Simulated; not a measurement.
**Cl2F3HSi2: one molecule under many settings**

How do the results and run time of Cl2F3HSi2 respond when the settings are drawn wide?

Program: an electronic-structure code, Gaussian basis. Level of theory: the settings change from run to run. These are calculated values, not measurements.

**1. The molecule**

The geometry comes from an earlier relaxation with PBE0-D4 in a triple-zeta def2 set; it is a stationary point, not always the lowest conformer.

SMILES `F[Si](F)(F)[SiH](Cl)Cl`, 8 atoms, charge 0, spin multiplicity 1.

Atoms are counted from 1 here; the program's logs count them from 0.

Bond lengths: F1–Si2 1.578 Å, Si2–F3 1.576 Å, Si2–F4 1.578 Å, Si2–Si5 2.334 Å, Si5–Cl6 2.040 Å, Si5–Cl7 2.040 Å, Si5–H8 1.478 Å. Angles: F1–Si2–F3 107.9°, F1–Si2–F4 107.5°, F1–Si2–Si5 111.2°, F3–Si2–F4 107.9°, F3–Si2–Si5 111.1°, F4–Si2–Si5 111.2°, Si2–Si5–Cl6 107.8°, Si2–Si5–Cl7 107.8°, Si2–Si5–H8 113.3°, Cl6–Si5–Cl7 110.6°, Cl6–Si5–H8 108.7°, Cl7–Si5–H8 108.7°.

Coordinates:

```xyz
8
charge 0, multiplicity 1
F     0.6719   -1.0939    1.9259
Si    0.8595   -0.7267    0.4026
F     2.2345    0.0292    0.2530
F     0.9603   -2.0794   -0.4038
Si   -0.9087    0.5860   -0.3716
Cl   -0.9372    2.3045    0.7282
Cl   -0.5636    0.9985   -2.3399
H    -2.2244   -0.0752   -0.2503
```

**2. wPBEh/aug-pcseg-2**

Contents of in.yaml:

```yaml
crystal:
  periodic: [false, false, false]
  atoms:
    - {symbol: F, position_ang: [0.671874, -1.093906, 1.925900]}
    - {symbol: Si, position_ang: [0.859506, -0.726712, 0.402624]}
    - {symbol: F, position_ang: [2.234477, 0.029156, 0.253046]}
    - {symbol: F, position_ang: [0.960268, -2.079427, -0.403838]}
    - {symbol: Si, position_ang: [-0.908657, 0.586037, -0.371590]}
    - {symbol: Cl, position_ang: [-0.937225, 2.304468, 0.728180]}
    - {symbol: Cl, position_ang: [-0.563625, 0.998463, -2.339882]}
    - {symbol: H, position_ang: [-2.224417, -0.075180, -0.250341]}
basis:
  gaussian: {orbitals: aug-pcseg-2}
hamiltonian: {xc: {name: wPBEh}}
```

The run is started by

```console
> dft run in.yaml --threads 2 --pin off --events-out ev --progress --plain --max-ram 32768MiB --backend cuda --devices 0, --max-vram 18GiB
```

What it wrote:

```text
Functional definition: wPBEh
  name "wPBEh"
  cite "Heyd, Scuseria & Ernzerhof, J. Chem. Phys. 118, 8207 (2003) doi:10.1063/1.1564060"
  cite "Krukau, Vydrov, Izmaylov & Scuseria, J. Chem. Phys. 125, 224106 (2006) doi:10.1063/1.2404663"
  cite "Heyd & Scuseria, J. Chem. Phys. 120, 7274 (2004) doi:10.1063/1.1668634"
  cite "Ernzerhof & Perdew, J. Chem. Phys. 109, 3313 (1998) doi:10.1063/1.476928"
  cite "Perdew, Burke & Ernzerhof, Phys. Rev. Lett. 77, 3865 (1996) doi:10.1103/PhysRevLett.77.3865"
  parent pbe
  parameter a = 0.25
  parameter omega = 0.11/bohr
  exchange = wpbe_x - a*pbe_x_sr(omega) + a*exact_x_sr(omega)
  correlation = pbe_c
2020 factors; their error is unknown
140 factors; integrals over basis functions are off by at most 2.5e-6 eV
mean field evaluation 1: about -48957.6215 eV, gradient 5.3e1 eV
mean field evaluation 2: about -48952.5180 eV, gradient 8.2e1 eV
mean field evaluation 4: about -48961.4753 eV, gradient 1.7e0 eV
mean field evaluation 8: about -48961.4864 eV, gradient 2.9e-2 eV
mean field evaluation 16: about -48961.7283 eV, gradient 8.7e-5 eV
mean field -48961.72828858 eV, -1799.3103271539 hartree, gradient 8.7e-5 eV, S^2 0.000000; 0 other end points of the search recorded, 0 dependent functions left out
reference -48961.72837783 eV, -1799.3103304340 hartree; 45, 45 occupied and 316, 316 virtual orbitals, 2020 factors
Total energy: -48961.72837783 eV, -1799.3103304340 hartree
```

It took 13 s on 1 × H100 (card shared with other runs) with 2 threads of AMD EPYC 7R13, shared host; peak host memory 0.89 GiB.

**3. revPBE0/def2-SVP**

This run has charge +1, multiplicity 2.

in.yaml: that of step 2 with these lines changed.

```diff
@@ -12,3 +12,6 @@
 basis:
-  gaussian: {orbitals: aug-pcseg-2}
-hamiltonian: {xc: {name: wPBEh}}
+  gaussian: {orbitals: def2-SVP}
+total_charge: 1
+magnetization: {spin_polarized: true, initial_magnetization: 1}
+hamiltonian: {xc: {name: revPBE0}}
+output: {forces: true}
```

The run is started by

```console
> dft run in.yaml --threads 2 --pin off --events-out ev --progress --plain --max-ram 32768MiB --backend cpu
```

What it wrote:

```text
Functional definition: revPBE0
  name "revPBE0"
  cite "Zhang & Yang, Phys. Rev. Lett. 80, 890 (1998) doi:10.1103/PhysRevLett.80.890"
  cite "Adamo & Barone, J. Chem. Phys. 110, 6158 (1999) doi:10.1063/1.478522"
  cite "Perdew, Burke & Ernzerhof, Phys. Rev. Lett. 77, 3865 (1996) doi:10.1103/PhysRevLett.77.3865"
  parameter a = 0.25
  parameter kappa = 1.245
  parameter beta = 0.06672455060314922
  exchange = (1 - a)*pbe_x(kappa = kappa, mu = beta*pi^2/3) + a*exact_x
  correlation = pbe_c(beta = beta)
1079 factors; integrals over basis functions are off by at most 9.4e-4 eV
mean field evaluation 1: about -48925.7105 eV, gradient 5.0e1 eV
mean field evaluation 2: about -48899.0413 eV, gradient 9.6e1 eV
mean field evaluation 4: about -48933.4872 eV, gradient 3.0e0 eV
mean field evaluation 8: about -48933.5893 eV, gradient 7.0e-1 eV
mean field evaluation 16: about -48933.5938 eV, gradient 8.5e-3 eV
mean field evaluation 32: about -48933.5810 eV, gradient 1.1e0 eV
mean field -48933.59384011 eV, -1798.2764052427 hartree, gradient 2.0e-5 eV, S^2 0.755318; 4 other end points of the search recorded, 0 dependent functions left out
the calculation of the forces begins
reference -48933.59386989 eV, -1798.2764063372 hartree; 45, 44 occupied and 74, 75 virtual orbitals, 1079 factors
Total energy: -48933.59386989 eV, -1798.2764063372 hartree
Atom 0 at     0.671874    -1.093906     1.925900 Å, force    -0.736627     0.322261     0.389219 eV/Å
Atom 1 at     0.859506    -0.726712     0.402624 Å, force     2.258420    -1.671890     0.986679 eV/Å
Atom 2 at     2.234477     0.029156     0.253046 Å, force     0.034976     0.816557    -0.341166 eV/Å
Atom 3 at     0.960268    -2.079427    -0.403838 Å, force    -0.608812    -0.115324    -0.643360 eV/Å
Atom 4 at    -0.908657     0.586037    -0.371590 Å, force    -1.161697     1.824845    -0.918308 eV/Å
Atom 5 at    -0.937225     2.304468     0.728180 Å, force     0.219228    -0.351348     0.122558 eV/Å
Atom 6 at    -0.563625     0.998463    -2.339882 Å, force     0.208476    -0.312878     0.212497 eV/Å
Atom 7 at    -2.224417    -0.075180    -0.250341 Å, force    -0.213965    -0.512221     0.191882 eV/Å
Dipole moment:    -0.787375     0.276475    -0.213578 e Å
```

Run time: 8.5 s. Hardware: 2 threads of AMD EPYC 7R13, shared host.

Largest force 2.978 eV/Å, ⟨S²⟩ 0.755.

**4. HF/ANO-RCC-VTZP**

Options: atoms shaken by 0.15 Å.

Contents of in.yaml:

```yaml
crystal:
  periodic: [false, false, false]
  atoms:
    - {symbol: F, position_ang: [0.693277, -0.947029, 1.919270]}
    - {symbol: Si, position_ang: [0.971489, -0.615974, 0.525146]}
    - {symbol: F, position_ang: [2.279894, 0.295055, 0.225428]}
    - {symbol: F, position_ang: [1.005771, -2.139088, -0.443802]}
    - {symbol: Si, position_ang: [-0.890059, 0.716910, -0.137840]}
    - {symbol: Cl, position_ang: [-0.924478, 2.484351, 0.659429]}
    - {symbol: Cl, position_ang: [-0.460171, 1.114743, -2.304014]}
    - {symbol: H, position_ang: [-2.209862, -0.082502, -0.553106]}
basis:
  gaussian: {orbitals: ANO-RCC-VTZP}
hamiltonian: {xc: {name: HF}}
output: {forces: true}
```

Same command.

What it wrote:

```text
Functional definition: HF
  name "HF"
  cite "Fock, Z. Phys. 61, 126 (1930) doi:10.1007/BF01340294"
  parent pbe
  exchange = exact_x
  correlation = 0
1487 factors; integrals over basis functions are off by at most 8.2e-4 eV
mean field evaluation 1: about -48989.6830 eV, gradient 4.7e1 eV
mean field evaluation 2: about -48989.8848 eV, gradient 4.8e1 eV
mean field evaluation 4: about -48994.4316 eV, gradient 3.4e0 eV
mean field evaluation 8: about -48994.5073 eV, gradient 1.0e-1 eV
mean field -48994.50737337 eV, -1800.5149363015 hartree, gradient 3.8e-6 eV, S^2 0.000000; 0 other end points of the search recorded, 0 dependent functions left out
the calculation of the forces begins
reference -48994.50737337 eV, -1800.5149363015 hartree; 45, 45 occupied and 195, 195 virtual orbitals, 1487 factors
Total energy: -48994.50737337 eV, -1800.5149363015 hartree
Relativity: scalar
Atom 0 at     0.693277    -0.947029     1.919270 Å, force     0.080242    -1.621192     5.191816 eV/Å
Atom 1 at     0.971489    -0.615974     0.525146 Å, force     0.961123    -0.645214    -8.678512 eV/Å
Atom 2 at     2.279894     0.295055     0.225428 Å, force    -1.711577    -2.041294     0.850225 eV/Å
Atom 3 at     1.005771    -2.139088    -0.443802 Å, force     0.242369     4.614402     3.106318 eV/Å
Atom 4 at    -0.890059     0.716910    -0.137840 Å, force    -0.567982    -2.950360    -5.059088 eV/Å
Atom 5 at    -0.924478     2.484351     0.659429 Å, force    -0.361493     1.758237     1.355672 eV/Å
Atom 6 at    -0.460171     1.114743    -2.304014 Å, force    -0.024915    -0.239347     1.693623 eV/Å
Atom 7 at    -2.209862    -0.082502    -0.553106 Å, force     1.382233     1.124768     1.539946 eV/Å
Dipole moment:    -0.243392     0.107365     0.786490 e Å
```

Wall time 28 s (2 threads of AMD EPYC 7R13, shared host); peak memory 0.93 GiB.

Largest force 8.755 eV/Å, dipole 3.99 D.

**5. wB97M-V/aug-cc-pVTZ**

Set apart from the defaults: charge +1, multiplicity 2.

Contents of in.yaml:

```yaml
crystal:
  periodic: [false, false, false]
  atoms:
    - {symbol: F, position_ang: [0.671874, -1.093906, 1.925900]}
    - {symbol: Si, position_ang: [0.859506, -0.726712, 0.402624]}
    - {symbol: F, position_ang: [2.234477, 0.029156, 0.253046]}
    - {symbol: F, position_ang: [0.960268, -2.079427, -0.403838]}
    - {symbol: Si, position_ang: [-0.908657, 0.586037, -0.371590]}
    - {symbol: Cl, position_ang: [-0.937225, 2.304468, 0.728180]}
    - {symbol: Cl, position_ang: [-0.563625, 0.998463, -2.339882]}
    - {symbol: H, position_ang: [-2.224417, -0.075180, -0.250341]}
basis:
  gaussian: {orbitals: aug-cc-pVTZ}
total_charge: 1
magnetization: {spin_polarized: true, initial_magnetization: 1}
hamiltonian: {xc: {name: wB97M-V}}
output: {forces: true}
```

The run is started by

```console
> dft run in.yaml --threads 2 --pin off --events-out ev --progress --plain --max-ram 32768MiB --backend cuda --devices 0, --max-vram 18GiB
```

What it wrote:

```text
Functional definition: wB97M-V
  name "wB97M-V"
  cite "Mardirossian & Head-Gordon, J. Chem. Phys. 144, 214110 (2016) doi:10.1063/1.4952647"
  cite "Becke, J. Chem. Phys. 107, 8554 (1997) doi:10.1063/1.475007"
  cite "Vydrov & Van Voorhis, J. Chem. Phys. 133, 244103 (2010) doi:10.1063/1.3521275"
  # Of w^i u^j: cxij and so on, Table III.
  parameter omega = 0.3/bohr
  parameter cx = 0.15
  parameter cx01 = 1.007
  parameter cx10 = 0.259
  parameter css00 = 0.443
  parameter css04 = -1.437
  parameter css10 = -4.535
  parameter css20 = -3.390
  parameter css43 = 4.278
  parameter cos00 = 1.000
  parameter cos10 = 1.358
  parameter cos20 = 2.924
  parameter cos21 = -8.812
  parameter cos60 = -1.390
  parameter cos61 = 9.142
  parameter b = 6.0
  parameter c = 0.01
  gx(w, u) = 1 - cx + cx01*u + cx10*w
  gss(w, u) = css00 + css04*u^4 + css10*w + css20*w^2 + css43*w^4*u^3
  gos(w, u) = cos00 + cos10*w + (cos20 + cos21*u)*w^2 + (cos60 + cos61*u)*w^6
  exchange = spin_sum(e_x_unif_sr(omega)*gx(b97_w, b97_u_x)) + cx*exact_x_sr(omega) + exact_x_lr(omega)
  correlation = spin_sum(e_c_pw_mod_same_spin*gss(b97_w, b97_u_same))
      + integral(e_c_pw_mod_opposite_spin*gos(b97_w_opposite, b97_u_opposite)) + vv10(b, c)
2062 factors; their error is unknown
492 factors; integrals over basis functions are off by at most 2.0e-5 eV
mean field evaluation 1: about -48957.2217 eV, gradient 5.4e1 eV
mean field evaluation 2: about -48953.7770 eV, gradient 6.8e1 eV
mean field evaluation 4: about -48965.7559 eV, gradient 9.6e-1 eV
mean field evaluation 8: about -48965.7736 eV, gradient 1.6e-1 eV
mean field evaluation 16: about -48965.8287 eV, gradient 2.6e-3 eV
mean field evaluation 32: about -48965.7193 eV, gradient 1.6e0 eV
mean field -48965.82872288 eV, -1799.4610153352 hartree, gradient 2.9e-5 eV, S^2 0.756308; 6 other end points of the search recorded, 0 dependent functions left out
the calculation of the forces begins
reference -48965.82880213 eV, -1799.4610182475 hartree; 45, 44 occupied and 316, 317 virtual orbitals, 2062 factors
Total energy: -48965.82880213 eV, -1799.4610182475 hartree
Atom 0 at     0.671874    -1.093906     1.925900 Å, force    -0.625878     0.527288    -0.468006 eV/Å
Atom 1 at     0.859506    -0.726712     0.402624 Å, force     3.076837    -2.248777     1.332038 eV/Å
Atom 2 at     2.234477     0.029156     0.253046 Å, force    -0.753249     0.392754    -0.259414 eV/Å
Atom 3 at     0.960268    -2.079427    -0.403838 Å, force    -0.660683     0.645374    -0.187431 eV/Å
Atom 4 at    -0.908657     0.586037    -0.371590 Å, force    -1.544081     2.368788    -1.196488 eV/Å
Atom 5 at    -0.937225     2.304468     0.728180 Å, force     0.298999    -0.775327    -0.104786 eV/Å
Atom 6 at    -0.563625     0.998463    -2.339882 Å, force     0.203172    -0.439696     0.683325 eV/Å
Atom 7 at    -2.224417    -0.075180    -0.250341 Å, force     0.004883    -0.470404     0.200763 eV/Å
Dipole moment:    -0.767722     0.302743    -0.222373 e Å
```

Wall time 24 s (1 × H100 (card shared with other runs) with 2 threads of AMD EPYC 7R13, shared host); peak host memory 1.2 GiB.

Largest force 4.037 eV/Å, ⟨S²⟩ 0.756.

(Continued in part 2 of 2.)
